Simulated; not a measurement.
# PIr2: stress in a strained cell

PIr2 is deformed so: equal xx and yy strain of -2 %. What stress and forces result, by LAPW, PAW and all-electron datasets made for the crystal?

Program: an electronic-structure code. Level of theory: DFT LDA, scalar-relativistic. These are calculated values, not measurements.

## (1) The starting structure

Symmetry: Fm-3m, No. 225, cubic system. The conventional cell has a = 5.535 Å, b = 5.535 Å, c = 5.535 Å, α = 90.00°, β = 90.00°, γ = 90.00°. P (site symmetry m-3m) has 8 Ir at 2.40 Å in its first shell of neighbours. Ir (site symmetry -43m) is surrounded by 4 P at 2.40 Å.

As a file:

```
P Ir
1.0
     0.00000    2.76750    2.76750
     2.76750    0.00000    2.76750
     2.76750    2.76750    0.00000
P Ir
1 2
Cartesian
  0.0000 0.0000 0.0000
  1.3838 1.3838 1.3838
  4.1513 4.1513 4.1513
```

Atoms are numbered in the order of the input: P1, Ir2, Ir3.

## (2) After the deformation

Space group Fm-3m before, I4/mmm after.

## (3) Full-potential LAPW

Contents of input.yaml:

```yaml
crystal:
  lattice:
    - [0.0, 2.71215, 2.7675]
    - [2.71215, 0.0, 2.7675]
    - [2.71215, 2.71215, 0.0]
  atoms:
    - { symbol: P, position: [0.0, 0.0, 0.0] }
    - { symbol: Ir, position: [0.25, 0.25, 0.25] }
    - { symbol: Ir, position: [0.75, 0.75, 0.75] }
kpoints:
  mp_grid: { grid: [11, 11, 11] }
  band_path:
    path:
      - [0.0, 0.0, 0.0]
      - [0.0, 0.5, 0.5]
      - [0.25, 0.75, 0.5]
      - [0.0, 0.5, 0.0]
      - [0.0, 0.0, 0.0]
      - [0.5, 0.5, 0.0]
      - [0.37005, 0.62995, 0.0]
      - [-0.37005, 0.37005, 0.0]
      - [0.0, 0.0, 0.0]
    npoints: 5
scf:
  occupations: { method: fermi_dirac, width: 0.05 }
hamiltonian:
  xc: lda
  pseudopotentials: { kind: all_electron, lapw: { basis_error: 0.001 } }
output:
  forces: true
  stress: true
  eigenvalues: true
```

Command:

```bash
dft run input.yaml --threads 1 --pin off --max-ram 4096MiB --backend cpu --events-out ev --progress --plain --runs-dir out
```

The program printed (excerpt; [...] marks lines left out):

```text
LAPW: plane waves up to 8.850 Å⁻¹, error target 1.0e-3 eV per atom; small_component_spin mean_spin; P in spheres of 1.037 Å, 13 of its electrons in bands, Dirac shells []; Ir in spheres of 1.328 Å, 41 of its electrons in bands, Dirac shells []
[...]
Pseudopotentials: kind: all_electron
Pseudopotential: P, LAPW, valence charge 13, Koelling and Harmon's equation, gaussian nucleus
Pseudopotential: Ir, LAPW, valence charge 41, Koelling and Harmon's equation, gaussian nucleus
Functional definition: SPW92
[...]
Crystal: 3 atoms, lattice volume = 40.714 Å³
Basis set: ecut = 298.39931363537 eV, 491 PW (Γ), exchange–correlation at level 2
Bands: 57, of which v1, the nominal top of the filled ones, is band 48 counted from 1 (47 counted from 0)
Symmetry: 16 space group operations
Space group: I4/mmm (ITA 139), of the structure as read, at distance tolerance 3.4e-5 Å
k-points: 126 of 1331
[...]
SCF iter   1: F=—  HF=-978789.317434 eV  |F-HF|=—  |Δ(HF+E_count)|=         —  Δρ=2.99e-2  dr2=2.84e-1  ethr=2.98e-4  ⟨swp⟩=2.8  Hψ=45283  notcnv=0
[...]
the basis was enlarged: its passes take 758.7 KiB over the memory plan, 1 of 1 planned eigensolver slots
[...]
SCF iter  10: F=-978789.116054 eV  HF=-978789.116054 eV  |F-HF|=1.13e-8  |Δ(HF+E_count)|=  3.49e-10  Δρ=9.52e-6  dr2=2.97e-8  ethr=1.82e-10  ⟨swp⟩=2.2  Hψ=20640  notcnv=0
[...]
NSCF: frozen V_eff on 41 k-points
SCF converged after 10 iterations
Free energy (F): -978789.116054 eV
[...]
E sigma→0 (E₀):  -978789.113243 eV
Entropy (-TS):   -0.005622 eV (-1.874 meV/atom)
Fermi energy:    26.326163 eV
[...]
--- Forces (eV/Å), atoms counted from 1 ---
  atom   1  P     -0.00000000     0.00000000     0.00000000
  atom   2  Ir    -0.00000000    -0.00000000     0.00000000
  atom   3  Ir    -0.00000000    -0.00000000     0.00000000
[...]
--- Stress (GPa, compression-positive) ---
       12.053890       0.000000       0.000000
        0.000000      12.053890       0.000000
        0.000000       0.000000       1.325300
  P = ⅓ Tr σ = 8.4777 GPa (84.777 kbar)
--- Band table (eV; the first three rows and the last of 126) ---
[...]
```

It took 75 s on 1 thread of Intel Xeon Platinum 8488C (Sapphire Rapids), shared host; peak memory 0.91 GiB.

Read from it: pressure 8.48 GPa; no gap.

## (4) PAW on the default files

Contents of input.yaml:

```yaml
crystal:
  lattice:
    - [0.0, 2.71215, 2.7675]
    - [2.71215, 0.0, 2.7675]
    - [2.71215, 2.71215, 0.0]
  atoms:
    - { symbol: P, position: [0.0, 0.0, 0.0] }
    - { symbol: Ir, position: [0.25, 0.25, 0.25] }
    - { symbol: Ir, position: [0.75, 0.75, 0.75] }
kpoints:
  mp_grid: { grid: [11, 11, 11] }
scf:
  occupations: { method: fermi_dirac, width: 0.05 }
hamiltonian:
  xc: lda
  pseudopotentials: { kind: paw }
output:
  forces: true
  stress: true
  eigenvalues: true
  efg: { contact_densities: true }
  write_density: true
  write_potential: true
  elf: true
  volumetric_format: npy
```

Command:

```bash
dft run input.yaml --threads 1 --pin off --max-ram 4096MiB --backend cpu --events-out ev --progress --plain --runs-dir out
```

The program printed (excerpt; [...] marks lines left out):

```text
Ir: output.efg is read without spin–orbit coupling, which moves field gradients at and beside such atoms by some per cent and up to a factor of two; PAW files take it under magnetization.noncollinear and magnetization.spin_orbit
[...]
Pseudopotentials: kind: paw
Pseudopotential: P, paw, valence charge 5, recommended cutoff 420 eV (normal)
Pseudopotential: Ir, paw, valence charge 17, recommended cutoff 420 eV (normal)
Functional definition: SPW92
[...]
Crystal: 3 atoms, lattice volume = 40.714 Å³
Basis set: ecut = 420 eV, 805 PW (Γ)
Bands: 24, of which v1, the nominal top of the filled ones, is band 20 counted from 1 (19 counted from 0)
Symmetry: 16 space group operations
Space group: I4/mmm (ITA 139), of the structure as read, at distance tolerance 3.4e-5 Å
k-points: 126 of 1331
[...]
  atom   2  Ir     0.00000000     0.00000000     0.00000000
  atom   3  Ir    -0.00000000     0.00000000     0.00000000
[...]
--- Stress (GPa, compression-positive) ---
       11.992793       0.000000       0.000000
        0.000000      11.992793       0.000000
        0.000000       0.000000       1.249414
  P = ⅓ Tr σ = 8.4117 GPa (84.117 kbar)
--- PAW observables at the nuclei: V_zz in 10²¹ V/m², potentials from the cell's mean, atoms counted from 1 ---
  atom   1  P  V_zz =    +0.166532   η = 0.0000   by run symmetry: allowed
            electrostatic potential = -1509.810525 V   contact ρ = 15873.249436 e/Å³
  atom   2  Ir V_zz =    +5.729642   η = 0.0000   by run symmetry: allowed
            electrostatic potential = -15793.801267 V   contact ρ = 11123692.018650 e/Å³
  atom   3  Ir V_zz =    +5.729642   η = 0.0000   by run symmetry: allowed
            electrostatic potential = -15793.801267 V   contact ρ = 11123692.018650 e/Å³
--- Band table (eV; the first three rows and the last of 126) ---
[... band rows left out ...]
[...]
```

Wall time 6.8 s (1 thread of Intel Xeon Platinum 8488C (Sapphire Rapids), shared host); peak memory 0.49 GiB.

Read from it: pressure 8.41 GPa; no gap; Vzz P1 0.17 (η = 0.00), Ir2 5.73 (η = 0.00) (10²¹ V/m²).

The fields are shown in the conventional cell of this run's space group, carried over from its grid by interpolation.

Density in a lattice plane of the grid's cell (edges 3.84 and 5.54 Å, at 0.000 of the third edge), which holds P and Ir.

Values in e/Å³, 12 rows by 8 columns:
```
0.46 0.71 0.64 0.84 1.22 0.84 0.64 0.71
0.51 0.53 0.83 3.97 6.77 3.97 0.83 0.53
0.22 0.30 0.98 6.72 8.96 6.72 0.98 0.30
0.12 0.18 0.60 3.92 6.77 3.92 0.60 0.18
0.06 0.10 0.25 0.73 1.22 0.73 0.25 0.10
0.05 0.07 0.15 0.31 0.42 0.31 0.15 0.07
0.06 0.10 0.25 0.73 1.22 0.73 0.25 0.10
0.12 0.18 0.60 3.92 6.77 3.92 0.60 0.18
0.22 0.30 0.98 6.72 8.96 6.72 0.98 0.30
0.51 0.53 0.83 3.97 6.77 3.97 0.83 0.53
0.46 0.71 0.64 0.84 1.22 0.84 0.64 0.71
0.03 0.52 0.59 0.42 0.42 0.42 0.59 0.52
```
Columns run along the first of these edges and rows up along the second, over one cell in 8 and 12 even steps from the bottom left corner. Atoms in the plane (fractional): P at (0.00, 0.00), Ir at (0.50, 0.75), Ir at (0.50, 0.25).

ELF in the same plane.

Ten even steps from ' ' (0.00) to '@' (0.68):
```
  ..**@@@@**==========**@@@@**..
==**@@@@##++++++++++++++##@@@@**
%%%%%%##++**%%@@@@@@%%**++##%%%%
******++++##@@%%##%%@@##++++****
--------++%%@@##==##@@%%++------
::::----==%%@@@@##@@@@%%==----::
....::--==**%%@@@@@@%%**==--::..
  ....::--==++++++++++==--::....
    ..::------======------::..  
      ..::--====++====--::..    
    ..::------======------::..  
  ....::--==++++++++++==--::....
....::--==**%%@@@@@@%%**==--::..
::::----==%%@@@@##@@@@%%==----::
--------++%%@@##==##@@%%++------
******++++##@@%%##%%@@##++++****
%%%%%%##++**%%@@@@@@%%**++##%%%%
==**@@@@##++++++++++++++##@@@@**
  ..**@@@@**==========**@@@@**..
    --@@@@##++++++++++##@@@@--  
```
Columns run along the first of these edges and rows up along the second, over one cell in 16 and 20 even steps from the bottom left corner. Atoms in the plane (fractional): P at (0.00, 0.00), Ir at (0.50, 0.75), Ir at (0.50, 0.25).

Both are smooth fields of the valence electrons: close to the nuclei they are not physical.

Outside the cores ELF peaks at 0.72 on the P–Ir line, 0.9 Å from P.

## (5) All-electron PAW on datasets made for the crystal

input.yaml: that of step 4 with these lines changed.

```diff
@@ -15,3 +15,3 @@
   xc: lda
-  pseudopotentials: { kind: paw }
+  pseudopotentials: { kind: all_electron, datasets: crystal }
 output:
@@ -21,5 +21 @@
   efg: { contact_densities: true }
-  write_density: true
-  write_potential: true
-  elf: true
-  volumetric_format: npy
```

Command:

```bash
dft run input.yaml --threads 1 --pin off --max-ram 4096MiB --backend cpu --events-out ev --progress --plain --runs-dir out
```

The program printed (excerpt; [...] marks lines left out):

```text
[...]
band count auto-derived: 25 (N_el = 39.0; filled up to band 20; 24 by the electrons, moments and atoms)
Ir: output.efg is read without spin–orbit coupling, which moves field gradients at and beside such atoms by some per cent and up to a factor of two; PAW files take it under magnetization.noncollinear and magnetization.spin_orbit
[...]
Pseudopotentials: kind: all_electron
Pseudopotential: P, paw, valence charge 13, recommended cutoff 300 eV (normal), Koelling and Harmon's equation, gaussian nucleus
Pseudopotential: Ir, paw, valence charge 17, recommended cutoff 300 eV (normal), Koelling and Harmon's equation, gaussian nucleus
Functional definition: SPW92
[...]
Crystal: 3 atoms, lattice volume = 40.714 Å³
Basis set: ecut = 300 eV, 515 PW (Γ)
Bands: 25, of which v1, the nominal top of the filled ones, is band 20 counted from 1 (19 counted from 0)
Symmetry: 16 space group operations
[...]
  atom   3  Ir    -0.00000000    -0.00000000     0.00000000
[...]
--- Stress (GPa, compression-positive) ---
       12.051640       0.000000       0.000000
        0.000000      12.051640       0.000000
        0.000000       0.000000       1.321568
  P = ⅓ Tr σ = 8.4749 GPa (84.749 kbar)
  It holds what live shells' own plane waves past their cutoff add
--- PAW observables at the nuclei: V_zz in 10²¹ V/m², potentials from the cell's mean, atoms counted from 1 ---
  atom   1  P  V_zz =    +0.168730   η = 0.0000   by run symmetry: allowed
            electrostatic potential = -1506.835902 V   contact ρ = 15885.946363 e/Å³
  atom   2  Ir V_zz =    +5.669903   η = 0.0000   by run symmetry: allowed
            electrostatic potential = -15787.230827 V   contact ρ = 11117115.799850 e/Å³
  atom   3  Ir V_zz =    +5.669903   η = 0.0000   by run symmetry: allowed
            electrostatic potential = -15787.230827 V   contact ρ = 11117115.799850 e/Å³
--- Band table (eV; the first three rows and the last of 126) ---
[... band rows left out ...]
[...]
```

Run time: 27 s. Hardware: 1 thread of Intel Xeon Platinum 8488C (Sapphire Rapids), shared host; peak memory 0.88 GiB.

This run gives: pressure 8.47 GPa; no gap; Vzz P1 0.17 (η = 0.00), Ir2 5.67 (η = 0.00) (10²¹ V/m²).

## (6) Side by side

Stress (GPa, compression positive):

| method | xx | yy | zz | yz | xz | xy |
| --- | --- | --- | --- | --- | --- | --- |
| LAPW | 12.05 | 12.05 | 1.33 | 0.00 | 0.00 | 0.00 |
| PAW | 11.99 | 11.99 | 1.25 | 0.00 | 0.00 | 0.00 |
| crystal datasets | 12.05 | 12.05 | 1.32 | 0.00 | 0.00 | 0.00 |

```
          method  pressure (GPa)  Vzz P1 (10²¹ V/m²)  Vzz Ir2 (10²¹ V/m²)  SCF cycles, by the record's count
            LAPW            8.48                   –                    –                                 10
             PAW            8.41                0.17                 5.73                                  6
crystal datasets            8.47                0.17                 5.67                                 10
```

## (7) Summary of results

```
                                 quantity                                           value
                                 pressure  LAPW 8.48, PAW 8.41, crystal datasets 8.47 GPa
largest shear or deviatoric stress (LAPW)                                        7.15 GPa
```

The largest part of the stress beyond the pressure is 7.15 GPa in size, in the zz component; the atoms are carried along and not relaxed. No run of the undeformed cell stands beside it, so pressure and stress hold what the given cell had before the change, as far as its symmetry allows. PAW: stress within 0.08 GPa of LAPW. Crystal datasets: stress within 0.01 GPa of LAPW. Spin-orbit coupling is left out, though the cell holds Ir; in elements this heavy it can shift bands and gaps by tenths of an eV.
